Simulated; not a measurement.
# ZnSe (P4/nmm): scan of the energy under strain, by script

What does a strain cost in ZnSe (P4/nmm)? The task is a scan of the energy under strain, for ZnSe (P4/nmm).

Computed with the Python package of the program. Level of theory: DFT r2SCAN+U, plane waves, PAW.

### Step 1. The structure

Symmetry: P4/nmm, No. 129, tetragonal system. The conventional cell has a = 4.108 Å, b = 4.108 Å, c = 6.070 Å, α = 90.00°, β = 90.00°, γ = 90.00°. Around Zn (site symmetry -4m2) lie 4 Se at 2.54 Å and 4 Zn at 2.90 Å. Se (site symmetry 4mm) is surrounded by 4 Zn at 2.54 Å.

No structure file is read: the coordinates are typed or built in the script.

### Step 2. Script

strain.py reads:

```python
import warnings

import dft as az
import matplotlib.pyplot as plt
import numpy as np

XC = "r2SCAN"
TOLERANCE = 1e-09
MAX_SCF = 60
OCCUPATIONS = "gaussian"
SIGMA = 0.02
KGRID = (5, 5, 3)

vectors0 = np.array([
    [4.107702, 0.0, 0.0],
    [0.0, 4.107702, 0.0],
    [0.0, 0.0, 6.07035],
])
sites = [
    ("Zn", [0.0, 0.0, 0.0]),
    ("Zn", [0.5, 0.5, 0.0]),
    ("Se", [0.0, 0.5, 0.24628]),
    ("Se", [0.5, 0.0, 0.75372]),
]


def crystal_on(cell):
    crystal = az.Crystal(lattice=az.Lattice.of(cell))
    for symbol, position in sites:
        crystal = crystal.atom(symbol, position)
    return crystal


def main() -> None:
    warnings.simplefilter("ignore", az.DeckWarning)

    values = np.linspace(-0.03, 0.03, 7)
    energies = []
    for d in values:
        strain = d / 2 * (np.ones((3, 3)) - np.eye(3))
        cell = vectors0 @ (np.eye(3) + strain)
        job = (
            crystal_on(cell).calculation()
            .functional(XC)
            .basis(28 * az.Ha)
            .hubbard("Zn", "d", u=4.4, j=0.9)
            .scf(tolerance=TOLERANCE, max_iterations=MAX_SCF)
            .occupations(OCCUPATIONS, width=SIGMA)
            .kpoints(*KGRID)
            .stress()
        )
        summary = job.run().report
        energies.append(summary["free_energy_ev"] / len(sites))
        s = summary["stress_gpa"]
        print(f"d = {d:+.4f}  stress xx yy zz xy (GPa, compression positive): {s[0][0]:8.3f} {s[1][1]:8.3f} {s[2][2]:8.3f} {s[0][1]:8.3f}")
    energies = np.array(energies)

    for value, e in zip(values, energies):
        print(f"strain {value:7.3f}   E - Emin = {1000 * (e - energies.min()):9.3f} meV/atom")
    plt.figure(figsize=(4.5, 3))
    plt.plot(values, 1000 * (energies - energies.min()), "o-")
    plt.xlabel("strain")
    plt.ylabel("meV/atom")
    plt.tight_layout()
    plt.savefig("strain.png", dpi=100)
    curvature = 2 * np.polyfit(values, energies, 3)[1]
    volume = abs(np.linalg.det(vectors0)) / len(sites)
    print(f"d2E/dd2 over the volume: {curvature / volume * 160.21766:.1f} GPa")


if __name__ == "__main__":
    main()
```

### Step 3. The calls as engine input

The package turns the script's settings into the engine's input (first run):

```yaml
crystal:
  lattice:
    - [4.107702, -0.061615529999999995, -0.061615529999999995]
    - [-0.061615529999999995, 4.107702, -0.061615529999999995]
    - [-0.09105525, -0.09105525, 6.07035]
  atoms:
    - { symbol: Zn, position: [0.0, 0.0, 0.0] }
    - { symbol: Zn, position: [0.5, 0.5, 0.0] }
    - { symbol: Se, position: [0.0, 0.5, 0.24628] }
    - { symbol: Se, position: [0.5, 0.0, 0.75372] }
basis:
  ecutwfc: 761.918814887664
kpoints:
  mp_grid:
    grid: [5, 5, 3]
hamiltonian:
  xc: r2scan
  hubbard:
    - { species: Zn, l: d, u: 4.4, j: 0.9 }
scf:
  max_iter: 60
  convergence:
    dr2_threshold: 1.0e-09
  occupations:
    method: gaussian
    width: 0.02
output:
  stress: true
```

### Step 4. Launch

Started as:

```
$ python strain.py
```

Log:

```text
d = -0.0300  stress xx yy zz xy (GPa, compression positive):   -1.551   -1.551   -2.038    0.512
d = -0.0200  stress xx yy zz xy (GPa, compression positive):   -1.615   -1.615   -2.112    0.338
d = -0.0100  stress xx yy zz xy (GPa, compression positive):   -1.654   -1.654   -2.156    0.168
d = +0.0000  stress xx yy zz xy (GPa, compression positive):   -1.667   -1.667   -2.170    0.000
d = +0.0100  stress xx yy zz xy (GPa, compression positive):   -1.654   -1.654   -2.156   -0.166
d = +0.0200  stress xx yy zz xy (GPa, compression positive):   -1.613   -1.613   -2.114   -0.330
d = +0.0300  stress xx yy zz xy (GPa, compression positive):   -1.545   -1.545   -2.044   -0.494
strain  -0.030   E - Emin =     5.586 meV/atom
strain  -0.020   E - Emin =     2.457 meV/atom
strain  -0.010   E - Emin =     0.609 meV/atom
strain   0.000   E - Emin =     0.000 meV/atom
strain   0.010   E - Emin =     0.601 meV/atom
strain   0.020   E - Emin =     2.393 meV/atom
strain   0.030   E - Emin =     5.368 meV/atom
d2E/dd2 over the volume: 76.2 GPa
```

It took 3.1 min on 1 thread of Arm Neoverse V1, shared host; peak memory 1.1 GiB.

### Step 5. What changed from run to run

The engine's inputs for some of the other runs:

Run 2, against run 1:

```diff
@@ -3,3 +3,3 @@
-    - [4.107702, -0.061615529999999995, -0.061615529999999995]
-    - [-0.061615529999999995, 4.107702, -0.061615529999999995]
-    - [-0.09105525, -0.09105525, 6.07035]
+    - [4.107702, -0.04107701999999999, -0.04107701999999999]
+    - [-0.04107701999999999, 4.107702, -0.04107701999999999]
+    - [-0.060703499999999994, -0.060703499999999994, 6.07035]
```

Run 3, against run 1:

```diff
@@ -3,3 +3,3 @@
-    - [4.107702, -0.061615529999999995, -0.061615529999999995]
-    - [-0.061615529999999995, 4.107702, -0.061615529999999995]
-    - [-0.09105525, -0.09105525, 6.07035]
+    - [4.107702, -0.020538509999999996, -0.020538509999999996]
+    - [-0.020538509999999996, 4.107702, -0.020538509999999996]
+    - [-0.030351749999999997, -0.030351749999999997, 6.07035]
```

Run 7, against run 1:

```diff
@@ -3,3 +3,3 @@
-    - [4.107702, -0.061615529999999995, -0.061615529999999995]
-    - [-0.061615529999999995, 4.107702, -0.061615529999999995]
-    - [-0.09105525, -0.09105525, 6.07035]
+    - [4.107702, 0.061615529999999995, 0.061615529999999995]
+    - [0.061615529999999995, 4.107702, 0.061615529999999995]
+    - [0.09105525, 0.09105525, 6.07035]
```

### Step 6. What each run gave

From the records of these 7 runs:

```csv
run,strain,energy from run 4 (meV/atom),pressure (GPa),SCF cycles,CPU time (s)
1,-0.030,5.59,-1.71,11,29
2,-0.020,2.46,-1.78,11,28
3,-0.010,0.61,-1.82,11,28
4,0.000,0.00,-1.83,11,16
5,0.010,0.60,-1.82,11,28
6,0.020,2.39,-1.78,11,28
7,0.030,5.37,-1.71,11,28
```

### Step 7. Results

| quantity | value |
| --- | --- |
| curvature under the strain | 76.2 GPa |
| runs compared | 7 |
| range of energy | 5.59 meV/atom |
| lowest point, strain | 0.000 |

What this shows: Against the unstrained cell the energy per atom changes by +5.59 meV at one end of the scan and +5.37 meV at the other, and its second derivative over the volume is 76.2 GPa. What to keep in mind:
- U, its shell and the double counting are chosen to explore, and aren't derived for this compound.
- The program warned that this SCF threshold is loose for forces or stresses.
- The curvature belongs to this strain pattern and to the cell's stress; it equals a single elastic constant only for simple patterns.
- The structure comes from a database of computed cells and needn't be a stable or known phase.
- The ions keep their fractional positions (clamped ions).
